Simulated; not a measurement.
# HoNb3I: from a guess to a relaxed structure, part 2 of 3

Where does this trial cell of HoNb3I go when cell and atoms are let free?

DFT PBE, scalar-relativistic, plane waves, PAW; 4f electrons in the core of a trivalent norm-conserving potential. The steps go on from the part before.

## Step 4: Spin check on a coarse mesh

The input, input.yaml:

```yaml
crystal:
  lattice:
    - [5.0521409921, 0.0, 0.0]
    - [0.0, 5.0521409921, 0.0]
    - [0.0, 0.0, 5.0521409921]
  atoms:
    - { symbol: Ho, position: [0.0, 0.0, 0.0] }
    - { symbol: Nb, position: [0.5, 0.5, 0.0], spin: 1.0 }
    - { symbol: Nb, position: [0.5, 0.0, 0.5], spin: 1.0 }
    - { symbol: Nb, position: [0.0, 0.5, 0.5], spin: 1.0 }
    - { symbol: I, position: [0.5, 0.5, 0.5] }
basis:
  ecutwfc: 690
kpoints:
  mp_grid: { grid: [4, 4, 4] }
hamiltonian:
  xc: pbe
  pseudopotentials:
    kind: paw
    paw: { Ho: "pseudopotentials/pbe/nc/lanthanide_3plus/Ho.nc.paw" }
scf:
  occupations: { method: gaussian, width: 0.1 }
  lower_state_search: "off"
output:
  forces: true
  stress: true
  eigenvalues: true
  populations: true
magnetization:
  spin_polarized: true
```

Launch:

```console
> dft run input.yaml --threads 1 --pin off --max-ram 2560MiB --backend cpu --events-out ev --progress --plain --runs-dir out
```

Log (excerpt; [...] marks lines left out):

```text
[...]
SCF converged after 16 iterations
Magnetization: -0.0001 μB (33.5000 up, 33.5000 down)
Absolute magnetization: 0.0001 μB (∫|ρ↑−ρ↓|, with the PAW one-centre terms)
Spin contamination: 0.0000 ħ² per cell (⟨S²⟩ above its minimum at these occupations)
[...]
        0.000000       0.053959      -0.000000
        0.000000      -0.000000       0.053959
  P = ⅓ Tr σ = 0.0540 GPa (0.540 kbar)
--- Band table (eV; the first three rows and the last of 20) ---
[...]
--- Löwdin populations: 5 sites ---
  site symbol       q [e]    m [muB]
     0     Ho     10.6452    -0.0000
     1     Nb     13.2836    -0.0000
     2     Nb     13.2836    -0.0000
     3     Nb     13.2836    -0.0000
     4      I     15.8655     0.0000
  spilling = 0.009530 (of n_electrons = 67.000000)
```

Run time: 32 s. Hardware: 1 thread of Arm Neoverse V1, shared host; peak memory 0.58 GiB.

Per atom:

```csv
atom,Löwdin electrons
Ho1,10.65
Nb2,13.28
Nb3,13.28
Nb4,13.28
I5,15.87
```

The Löwdin counts miss 0.64 of the 67 electrons, which the atomic orbitals do not span, so they are no charges.

The same cell is solved with trial moments on Nb. The largest site moment that stays is 0.00 μB and the cell's total 0.00 μB. The workflow keeps spin only above 0.25 μB on a site, so the next run goes without spin.

## Step 5: Relaxation on the finer mesh

The end of the coarse run is made exact in the group found at a tolerance of 0.06 Å and reduced to its primitive cell.

The input, input.yaml:

```yaml
crystal:
  lattice:
    - [5.0521409921, 0.0, 0.0]
    - [0.0, 5.0521409921, 0.0]
    - [0.0, 0.0, 5.0521409921]
  atoms:
    - { symbol: Ho, position: [0.0, 0.0, 0.0] }
    - { symbol: Nb, position: [0.5, 0.5, 0.0] }
    - { symbol: Nb, position: [0.5, 0.0, 0.5] }
    - { symbol: Nb, position: [0.0, 0.5, 0.5] }
    - { symbol: I, position: [0.5, 0.5, 0.5] }
basis:
  ecutwfc: 690
kpoints:
  mp_grid: { grid: [8, 8, 8] }
hamiltonian:
  xc: pbe
  pseudopotentials:
    kind: paw
    paw: { Ho: "pseudopotentials/pbe/nc/lanthanide_3plus/Ho.nc.paw" }
scf:
  occupations: { method: gaussian, width: 0.1 }
output:
  forces: true
  stress: true
  eigenvalues: true
  write_density: true
  write_potential: true
  elf: true
  volumetric_format: npy
relax:
  adjacent_minimum: "off"
  f_tol: 0.01
  max_steps: 80
  cell: { stress_tol: 0.05 }
```

Launch:

```console
> dft run input.yaml --threads 1 --pin off --max-ram 2560MiB --backend cpu --events-out ev --progress --plain --runs-dir out
```

Log:

```text
Warning: RAYON_NUM_THREADS=1 ignored (pool sized by the plan → 1); use --threads N
Ho: read from a norm-conserving record beside PAW files; such a site has no one-centre terms, and under a hybrid no exact exchange with its core (scaled_semilocal), whatever hamiltonian.pseudopotentials.frozen_core_exchange says
[... 10 set-up lines as earlier in the session ...]
Crystal: 5 atoms, lattice volume = 128.951 Å³
Basis set: ecut = 690 eV, 5377 PW (Γ), exchange–correlation on 90×90×90 points (8 copies of the dense FFT grid, shifted against one another)
Bands: 41, of which v1, the nominal top of the filled ones, is band 34 counted from 1 (33 counted from 0)
[... 1 set-up line as earlier in the session ...]
Space group: Pm-3m (ITA 221), of the structure as read, at distance tolerance 5.1e-5 Å
k-points: 35 of 512
[... 9 set-up lines as earlier in the session ...]
SCF iter   1: F=—  HF=-22372.199771 eV  |F-HF|=—  |Δ(HF+E_count)|=         —  Δρ=8.65e-2  dr2=3.82e1  ethr=3.10e-3  ⟨swp⟩=5.5  Hψ=5871  notcnv=0
preconditioner: auto → Kerker (q_TF=auto, 2.446 Å⁻¹)  [metal: Δε(μ)=0.041 eV  Ē_g=4.556 eV  σ=0.100 eV  W_gap=0.22  n_scr=26 (ndim 8)  ℏωp=16.3 eV  f_vac=0.000  D(μ)=5.15/eV (n_scr^D=32)]
SCF iter   2: F=—  HF=-22367.013029 eV  |F-HF|=—  |Δ(HF+E_count)|=    5.19e0  Δρ=4.02e-2  dr2=7.28e0  ethr=3.10e-3  ⟨swp⟩=3.8  Hψ=3164  notcnv=0  defer=53
SCF iter   3: F=—  HF=-22365.329274 eV  |F-HF|=—  |Δ(HF+E_count)|=    1.68e0  Δρ=1.40e-2  dr2=8.69e-1  ethr=3.10e-3  ⟨swp⟩=3.2  Hψ=2470  notcnv=0  defer=53
SCF iter   4: F=—  HF=-22365.102822 eV  |F-HF|=—  |Δ(HF+E_count)|=   2.26e-1  Δρ=3.11e-3  dr2=1.27e-2  ethr=1.30e-3  ⟨swp⟩=2.8  Hψ=2628  notcnv=0  defer=61
SCF iter   5: F=—  HF=-22365.099636 eV  |F-HF|=—  |Δ(HF+E_count)|=   3.19e-3  Δρ=1.04e-3  dr2=2.55e-3  ethr=1.90e-5  ⟨swp⟩=2.4  Hψ=2512  notcnv=0  defer=61
SCF iter   6: F=—  HF=-22365.099075 eV  |F-HF|=—  |Δ(HF+E_count)|=   5.61e-4  Δρ=3.12e-4  dr2=1.90e-4  ethr=3.80e-6  ⟨swp⟩=2.1  Hψ=2071  notcnv=0  defer=61
SCF iter   7: F=—  HF=-22365.099070 eV  |F-HF|=—  |Δ(HF+E_count)|=   4.74e-6  Δρ=7.14e-5  dr2=8.68e-6  ethr=2.84e-7  ⟨swp⟩=2.2  Hψ=2145  notcnv=0  defer=61
SCF iter   8: F=—  HF=-22365.099001 eV  |F-HF|=—  |Δ(HF+E_count)|=   6.87e-5  Δρ=1.66e-5  dr2=3.15e-7  ethr=1.30e-8  ⟨swp⟩=2.1  Hψ=2257  notcnv=0  defer=61
SCF iter   9: F=-22365.099001 eV  HF=-22365.099001 eV  |F-HF|=8.05e-9  |Δ(HF+E_count)|=   1.08e-7  Δρ=4.10e-6  dr2=2.42e-8  ethr=1.49e-10  ⟨swp⟩=21.5  Hψ=13940  notcnv=0
SCF 1 converged in 9 iterations: F = -22365.099001 eV  dr2 = 2.42e-8
relax step   1: F+E_penalty+E_count = -22365.09900135 eV  Δ(F+E_penalty+E_count) = +0.000e0 eV  max|allowed force component| = 2.508e-28 eV/Å  Δτ_max = 0.0000 Å  P = +0.096 GPa  Ω = 128.951 Å³  (9 SCF iters, dr2 threshold 1.00e-7 eV, accepted)
Crystal: 5 atoms, lattice volume = 129.189 Å³
[... 2 set-up lines as earlier in the session ...]
iter 1 solved again at ethr=9.23e-8 eV; its pass at ethr=3.10e-3 eV (dr2=6.19e-5 eV) is discarded
SCF iter   1: F=—  HF=-22365.099092 eV  |F-HF|=—  |Δ(HF+E_count)|=         —  Δρ=1.13e-4  dr2=6.69e-5  ethr=9.23e-8  ⟨swp⟩=3.2  Hψ=7730  notcnv=0
preconditioner: auto → Kerker (q_TF=auto, 2.445 Å⁻¹)  [metal: Δε(μ)=0.010 eV  Ē_g=4.992 eV  σ=0.100 eV  W_gap=0.06  n_scr=26 (ndim 8)  ℏωp=16.3 eV  f_vac=0.000  D(μ)=7.20/eV (n_scr^D=80)]
SCF iter   2: F=—  HF=-22365.099085 eV  |F-HF|=—  |Δ(HF+E_count)|=   6.96e-6  Δρ=6.21e-5  dr2=1.89e-5  ethr=9.23e-8  ⟨swp⟩=1.9  Hψ=1562  notcnv=0
SCF iter   3: F=—  HF=-22365.099004 eV  |F-HF|=—  |Δ(HF+E_count)|=   8.09e-5  Δρ=1.17e-5  dr2=2.37e-7  ethr=2.83e-8  ⟨swp⟩=2.1  Hψ=2053  notcnv=0
SCF iter   4: F=—  HF=-22365.099004 eV  |F-HF|=—  |Δ(HF+E_count)|=   2.48e-8  Δρ=3.55e-6  dr2=4.27e-8  ethr=3.53e-10  ⟨swp⟩=3.2  Hψ=2828  notcnv=0
iter 5 did not close the SCF: its close was put off for the readings that it lacked (scf_convergence_deferred on its scf_iter line)
SCF iter   5: F=-22365.099004 eV  HF=-22365.099004 eV  |F-HF|=3.81e-9  |Δ(HF+E_count)|=   3.80e-9  Δρ=1.33e-6  dr2=5.18e-9  ethr=6.37e-11  ⟨swp⟩=2.1  Hψ=1978  notcnv=0
SCF iter   6: F=-22365.099004 eV  HF=-22365.099004 eV  |F-HF|=7.64e-11  |Δ(HF+E_count)|=  8.22e-10  Δρ=3.25e-7  dr2=2.15e-10  ethr=7.73e-12  ⟨swp⟩=8.2  Hψ=10016  notcnv=0
SCF 2 converged in 6 iterations: F = -22365.099004 eV  dr2 = 2.15e-10
relax step   2: F+E_penalty+E_count = -22365.09900374 eV  Δ(F+E_penalty+E_count) = -2.384e-6 eV  max|allowed force component| = 2.151e-29 eV/Å  Δτ_max = 0.0000 Å  P = -0.088 GPa  Ω = 129.189 Å³  energy of the carried Pulay correction = -3.381e-6 eV  (6 SCF iters, dr2 threshold 2.32e-8 eV, accepted)
Crystal: 5 atoms, lattice volume = 129.075 Å³
iter 1 solved again at ethr=2.07e-8 eV; its pass at ethr=3.10e-3 eV (dr2=1.39e-5 eV) is discarded
SCF iter   1: F=—  HF=-22365.099041 eV  |F-HF|=—  |Δ(HF+E_count)|=         —  Δρ=5.37e-5  dr2=1.50e-5  ethr=2.07e-8  ⟨swp⟩=3.0  Hψ=7639  notcnv=0
preconditioner: auto → Kerker (q_TF=auto, 2.446 Å⁻¹)  [metal: Δε(μ)=0.010 eV  Ē_g=4.995 eV  σ=0.100 eV  W_gap=0.06  n_scr=26 (ndim 8)  ℏωp=16.3 eV  f_vac=0.000  D(μ)=7.18/eV (n_scr^D=80)]
SCF iter   2: F=—  HF=-22365.099038 eV  |F-HF|=—  |Δ(HF+E_count)|=   3.77e-6  Δρ=2.95e-5  dr2=4.21e-6  ethr=2.07e-8  ⟨swp⟩=1.9  Hψ=1587  notcnv=0
SCF iter   3: F=—  HF=-22365.099037 eV  |F-HF|=—  |Δ(HF+E_count)|=   7.69e-7  Δρ=5.50e-6  dr2=5.25e-8  ethr=6.28e-9  ⟨swp⟩=2.1  Hψ=2083  notcnv=0
iter 4 did not close the SCF: its close was put off for the readings that it lacked (scf_convergence_deferred on its scf_iter line)
SCF iter   4: F=-22365.099037 eV  HF=-22365.099037 eV  |F-HF|=5.91e-9  |Δ(HF+E_count)|=   6.18e-9  Δρ=1.66e-6  dr2=9.23e-9  ethr=7.84e-11  ⟨swp⟩=3.1  Hψ=2791  notcnv=0
iter 5 did not close the SCF: its close was put off for the readings that it lacked (scf_convergence_deferred on its scf_iter line)
SCF iter   5: F=-22365.099037 eV  HF=-22365.099037 eV  |F-HF|=7.53e-10  |Δ(HF+E_count)|=  8.15e-10  Δρ=6.12e-7  dr2=1.06e-9  ethr=1.38e-11  ⟨swp⟩=2.1  Hψ=1952  notcnv=0
SCF iter   6: F=-22365.099037 eV  HF=-22365.099037 eV  |F-HF|=1.82e-11  |Δ(HF+E_count)|=  1.67e-10  Δρ=1.54e-7  dr2=4.80e-11  ethr=1.59e-12  ⟨swp⟩=7.2  Hψ=9263  notcnv=0
SCF 3 converged in 6 iterations: F = -22365.099037 eV  dr2 = 4.80e-11
relax step   3: F+E_penalty+E_count = -22365.09903684 eV  Δ(F+E_penalty+E_count) = -3.310e-5 eV  max|allowed force component| = 5.964e-29 eV/Å  Δτ_max = 0.0000 Å  P = -0.000 GPa  Ω = 129.075 Å³  energy of the carried Pulay correction = -1.763e-6 eV  (6 SCF iters, accepted)
[... 1 set-up line as earlier in the session ...]
iter 1 solved again at ethr=1.62e-7 eV; its pass at ethr=3.10e-3 eV (dr2=1.08e-4 eV) is discarded
SCF iter   1: F=—  HF=-22365.099118 eV  |F-HF|=—  |Δ(HF+E_count)|=         —  Δρ=6.24e-7  dr2=1.81e-10  ethr=1.62e-7  ⟨swp⟩=4.5  Hψ=11804  notcnv=0
eigensolver tolerance schedule: the retry pair's looser diagonalisation over-reported the residual by 597750.73 of it (diagonalisation noise at an unbounded share of the residual, at the tolerance the schedule requests for it); recorded, not acted on — ethr = c·dr2/N_el stays at c = 1.0e-1
SCF iter   2: F=—  HF=-22365.099039 eV  |F-HF|=—  |Δ(HF+E_count)|=   7.96e-5  Δρ=2.97e-7  dr2=7.86e-11  ethr=1.00e-12  ⟨swp⟩=5.5  Hψ=5401  notcnv=0
iter 3 did not close the SCF: its close was put off for the readings that it lacked (scf_convergence_deferred on its scf_iter line)
SCF iter   3: F=-22365.099039 eV  HF=-22365.099039 eV  |F-HF|=2.18e-11  |Δ(HF+E_count)|=    0.00e0  Δρ=2.22e-7  dr2=4.87e-11  ethr=1.00e-12  ⟨swp⟩=1.0  Hψ=1435  notcnv=0
iter 4 did not close the SCF: its close was put off for the readings that it lacked (scf_convergence_deferred on its scf_iter line)
SCF iter   4: F=-22365.099039 eV  HF=-22365.099039 eV  |F-HF|=0.00e0  |Δ(HF+E_count)|=  7.28e-12  Δρ=4.13e-8  dr2=3.51e-12  ethr=1.00e-12  ⟨swp⟩=1.1  Hψ=1437  notcnv=0
iter 5 did not close the SCF: its close was put off for the readings that it lacked (scf_convergence_deferred on its scf_iter line)
SCF iter   5: F=-22365.099039 eV  HF=-22365.099039 eV  |F-HF|=3.64e-12  |Δ(HF+E_count)|=    0.00e0  Δρ=2.72e-8  dr2=7.28e-13  ethr=1.00e-12  ⟨swp⟩=1.1  Hψ=1438  notcnv=0
iter 6 did not close the SCF: its close was put off for the readings that it lacked (scf_convergence_deferred on its scf_iter line)
SCF iter   6: F=-22365.099039 eV  HF=-22365.099039 eV  |F-HF|=0.00e0  |Δ(HF+E_count)|=    0.00e0  Δρ=1.95e-8  dr2=3.95e-13  ethr=1.00e-12  ⟨swp⟩=1.1  Hψ=1450  notcnv=0
SCF iter   7: F=-22365.099039 eV  HF=-22365.099039 eV  |F-HF|=3.64e-12  |Δ(HF+E_count)|=  3.64e-12  Δρ=9.75e-9  dr2=7.69e-14  ethr=1.00e-12  ⟨swp⟩=6.8  Hψ=6948  notcnv=0
SCF 4 converged in 7 iterations: F = -22365.099039 eV  dr2 = 7.69e-14
relax step   4: F+E_penalty+E_count = -22365.09903872 eV  Δ(F+E_penalty+E_count) = -1.880e-6 eV  max|allowed force component| = 1.125e-28 eV/Å  Δτ_max = 0.0000 Å  P = -0.000 GPa  Ω = 129.075 Å³  stress off target by 5.22e-5 GPa  SCF on the basis re-selected at this cell (its energy is not comparable with the rows above)  (7 SCF iters)
basis re-selected at this cell: Δ(F+E_penalty+E_count) = -1.880e-6 eV, ΔP = +0.000 GPa vs the last step (what re-selecting the basis moved, of the pressure what is left beyond the Pulay correction that the steps carried, after the strain that the cell walked since its last selection, with what the two solves' SCF thresholds leave and, on support functions, any second-order correction that the steps lacked; it is no measure of the basis error at this ecutwfc). This SCF's stress stands 5.22e-5 GPa from its target on what of the cell is left free (relax.cell.stress_tol is 5.00e-2 GPa) and its largest allowed force component is 1.13e-28 eV/Å (relax.f_tol is 1.00e-2 eV/Å): within both
SCF converged after 7 iterations
Free energy (F): -22365.099039 eV
Harris-Foulkes:  -22365.099039 eV  (|F-HF|=3.64e-12)
Internal energy: -22365.063120 eV  (E = F + TS)
E sigma→0 (E₀):  -22365.081079 eV
Entropy (-TS):   -0.035919 eV (-7.184 meV/atom)
Fermi energy:    12.353768 eV
--- Per-component energies (eV) ---
  E_band       = -874.793435
  E_kinetic    = 1660.634580
  E_local      = -5794.397485  (includes V_loc(G=0)·N_el)
  E_nonlocal   = 289.709933
  E_hartree    = 2337.647725
  E_xc         = -950.184803
  E_vxc        = -963.669866  (∫ρ·V_xc dr)
  E_paw        = -14039.764254  (= ΣΔE_a)
  E_vpaw       = -742.366034  (= ΣTr[D̂ρ^β])
  E_aug_tail   = -0.000015  (compensation charges beyond the density's cutoff)
  E_ewald      = -5868.708802
  E_smearing   = -0.035919  (= −TS)
  E_closure    = 0.000000  (closes the sum)
  Σ components = -22365.099039   (vs F -22365.099039, Δ=0.00e0)
--- Forces (eV/Å), atoms counted from 1 ---
  atom   1  Ho     0.00000000     0.00000000     0.00000000
  atom   2  Nb    -0.00000000     0.00000000    -0.00000000
  atom   3  Nb     0.00000000    -0.00000000    -0.00000000
  atom   4  Nb     0.00000000     0.00000000     0.00000000
  atom   5  I      0.00000000    -0.00000000    -0.00000000
  max |Σ_I F_I| component: 1.95e-28 eV/Å
--- Stress (GPa, compression-positive) ---
       -0.000052      -0.000000      -0.000000
       -0.000000      -0.000052       0.000000
       -0.000000       0.000000      -0.000052
  P = ⅓ Tr σ = -0.0001 GPa (-0.001 kbar)
--- Band table (eV; the first three rows and the last of 35) ---
  k-point 0: bands = ["-42.6439", "-42.6257", "-42.6257", "-37.0570", "-35.3440", "-35.3440", "-35.2813", "-35.2813", "-35.2813", "-18.9959", "-18.9959", "-18.9959", "-18.6427", "-18.6427", "-18.6427", "-18.6397", "-18.6397", "-18.6397", "-11.7734", "-11.7734", "-11.7734", "-4.1813", "7.2361", "7.2361", "7.2361", "8.2574", "9.9093", "9.9093", "9.9093", "10.4519", "10.4519", "12.1642", "12.1642", "12.6290", "12.6290", "12.6290", "14.5991", "14.5991", "14.5991", "14.7823", "15.7588"]
  k-point 1: bands = ["-42.6431", "-42.6260", "-42.6257", "-37.0570", "-35.3458", "-35.3440", "-35.2813", "-35.2813", "-35.2813", "-18.9944", "-18.9944", "-18.9925", "-18.6457", "-18.6433", "-18.6433", "-18.6403", "-18.6403", "-18.6399", "-11.7748", "-11.7736", "-11.7736", "-4.1168", "6.7668", "7.1596", "7.1596", "8.4149", "9.9484", "10.0566", "10.0566", "10.5213", "10.5492", "12.1727", "12.4136", "12.5398", "12.6868", "12.6868", "14.4635", "14.4635", "14.5995", "14.6475", "15.5541"]
  k-point 2: bands = ["-42.6411", "-42.6266", "-42.6257", "-37.0570", "-35.3499", "-35.3440", "-35.2814", "-35.2814", "-35.2813", "-18.9908", "-18.9908", "-18.9841", "-18.6533", "-18.6457", "-18.6457", "-18.6408", "-18.6408", "-18.6404", "-11.7780", "-11.7742", "-11.7742", "-3.9537", "5.8864", "6.9972", "6.9972", "8.7736", "10.0526", "10.4080", "10.4080", "10.5901", "10.8213", "12.1933", "12.3196", "12.6706", "12.8497", "12.8497", "14.1378", "14.1378", "14.2526", "14.6002", "15.1118"]
  k-point 34: bands = ["-42.6278", "-42.6278", "-42.6278", "-37.0569", "-35.3616", "-35.3616", "-35.2815", "-35.2815", "-35.2815", "-19.2388", "-18.8313", "-18.8313", "-18.7099", "-18.7099", "-18.7099", "-18.5920", "-18.5920", "-18.5920", "-11.7771", "-11.7771", "-11.7771", "-2.6628", "4.5143", "4.5143", "4.5143", "10.0421", "11.0226", "11.0226", "11.0226", "12.0399", "12.0399", "12.0399", "12.4455", "12.4455", "12.4455", "13.1922", "13.1922", "14.4792", "14.4792", "14.4792", "14.8201"]
--- Relaxed structure (3 steps of the walk, 3 accepted, 1 SCFs on fresh bases) ---
  F+E_penalty+E_count = -22365.09903872 eV   max|allowed force component| = 1.125e-28 eV/Å   (the final SCF, on the basis selected at the relaxed cell)
  cell:  # Å, volume = 129.0754 Å³
    - [5.053758835186826, -4.333342374871281e-34, 3.209883240645393e-35]
    - [-4.012354050806742e-34, 5.053758835186826, -1.6049416203226965e-35]
    - [0.0, -2.0061770254033705e-35, 5.053758835186826]
  atoms:
    - { symbol: Ho, position: [-3.0973365199159795e-36, 3.970944250191829e-37, -1.4295399323341658e-36] }
    - { symbol: Nb, position: [0.5000000000000001, 0.5000000000000001, 1.588377703492394e-37] }
    - { symbol: Nb, position: [0.5000000000000001, 5.9564163843302054e-36, 0.5000000000000001] }
    - { symbol: Nb, position: [4.0503631412001176e-36, 0.5000000000000001, 0.5000000000000001] }
    - { symbol: I, position: [0.5000000000000001, 0.5000000000000001, 0.5000000000000001] }
```

Wall time 2 min (1 thread of Arm Neoverse V1, shared host); peak memory 0.61 GiB.

Relaxation path:

| step | E - E(step 1) (eV/cell) | largest force component (eV/Å) | pressure (GPa) | volume (Å³) |
| --- | --- | --- | --- | --- |
| 1 | 0.0000 | 0.0000 | 0.10 | 128.95 |
| 2 | 0.0000 | 0.0000 | -0.09 | 129.19 |
| 3 | 0.0000 | 0.0000 | 0.00 | 129.08 |
| 4 | 0.0000 | 0.0000 | 0.00 | 129.08 |

Step 1 is the start. Step 4 repeats the geometry before it on a plane-wave basis chosen anew for that cell, so its energy need not be comparable with the rows above.

|  | before | after | change |
| --- | --- | --- | --- |
| a (Å) | 5.052 | 5.054 | 0.0 % |
| b (Å) | 5.052 | 5.054 | 0.0 % |
| c (Å) | 5.052 | 5.054 | 0.0 % |
| volume (Å³/atom) | 25.79 | 25.82 | +0.1 % |
| shortest distance (Å) | 2.526 | 2.527 | 0.0 % |
| space group (0.01 Å) | Pm-3m | Pm-3m | same |

Forces and stress were held to the start's 48 operations: a distortion of lower symmetry was not tested.

Density in a lattice plane of the grid's cell (edges 5.05 and 5.05 Å, at 0.500 of the third edge), which holds Nb and I.

Values in e/Å³, 12 rows by 12 columns:
```
 0.08  0.09  0.11  0.19  0.85  3.49  4.95  3.49  0.85  0.19  0.11  0.09
 0.11  0.11  0.12  0.16  0.32  0.94  1.59  0.94  0.32  0.16  0.12  0.11
 0.23  0.19  0.16  0.18  0.27  0.46  0.60  0.46  0.27  0.18  0.16  0.19
 1.41  0.85  0.32  0.27  0.47  0.85  1.16  0.85  0.47  0.27  0.32  0.85
 4.81  3.49  0.94  0.46  0.85  4.24 10.04  4.24  0.85  0.46  0.94  3.49
 4.21  4.95  1.59  0.60  1.16 10.04 19.19 10.04  1.16  0.60  1.59  4.95
 4.81  3.49  0.94  0.46  0.85  4.24 10.04  4.24  0.85  0.46  0.94  3.49
 1.41  0.85  0.32  0.27  0.47  0.85  1.16  0.85  0.47  0.27  0.32  0.85
 0.23  0.19  0.16  0.18  0.27  0.46  0.60  0.46  0.27  0.18  0.16  0.19
 0.11  0.11  0.12  0.16  0.32  0.94  1.59  0.94  0.32  0.16  0.12  0.11
 0.08  0.09  0.11  0.19  0.85  3.49  4.95  3.49  0.85  0.19  0.11  0.09
 0.07  0.08  0.11  0.23  1.41  4.81  4.21  4.81  1.41  0.23  0.11  0.08
```
Columns run along the first of these edges and rows up along the second, over one cell in 12 and 12 even steps from the bottom left corner. Atoms in the plane (fractional): Nb at (0.50, 0.00), Nb at (0.00, 0.50), I at (0.50, 0.50).

ELF in the same plane.

Ten even steps from ' ' (0.05) to '@' (0.78):
```
++++++++==--::--**@@@@**==**@@@@**--::--==++++++
++++++++++--::::==##@@@@@@@@@@##==::::--++++++++
====++++++==::....--**##%%##**--....::==++++++==
------======--::....::--==--::....::--======----
::::::::----==========================----::::::
==--::....::==++****##########****++==::....::--
%%%%**--..::==**########**########**==::..--**%%
@@@@@@##--::==**##**++==--==++**##**==::--##@@@@
==**@@@@**--==**##**--::::::--**##**==--**@@@@**
  --%%@@##--==####++::::@@::::++####==--##@@%%--
==**@@@@**--==**##**--::::::--**##**==--**@@@@**
@@@@@@##--::==**##**++==--==++**##**==::--##@@@@
%%%%**--..::==**########**########**==::..--**%%
==--::....::==++****##########****++==::....::--
::::::::----==========================----::::::
------======--::....::--==--::....::--======----
====++++++==::....--**##%%##**--....::==++++++==
++++++++++--::::==##@@@@@@@@@@##==::::--++++++++
++++++++==--::--**@@@@**==**@@@@**--::--==++++++
++++++++==::::--##@@%%--  --%%@@##--::::==++++++
```
Columns run along the first of these edges and rows up along the second, over one cell in 24 and 20 even steps from the bottom left corner. Atoms in the plane (fractional): Nb at (0.50, 0.00), Nb at (0.00, 0.50), I at (0.50, 0.50).

Both are smooth fields of the valence electrons: close to the nuclei they are not physical.

The highest ELF values outside the cores: 0.60 in the shell around I, 1.0 Å from I; 0.59 beside I, off the lines to its neighbours, 1.2 Å from I; 0.48 between the atoms, 2.0 Å from Nb.

[end of part 2 of 3]
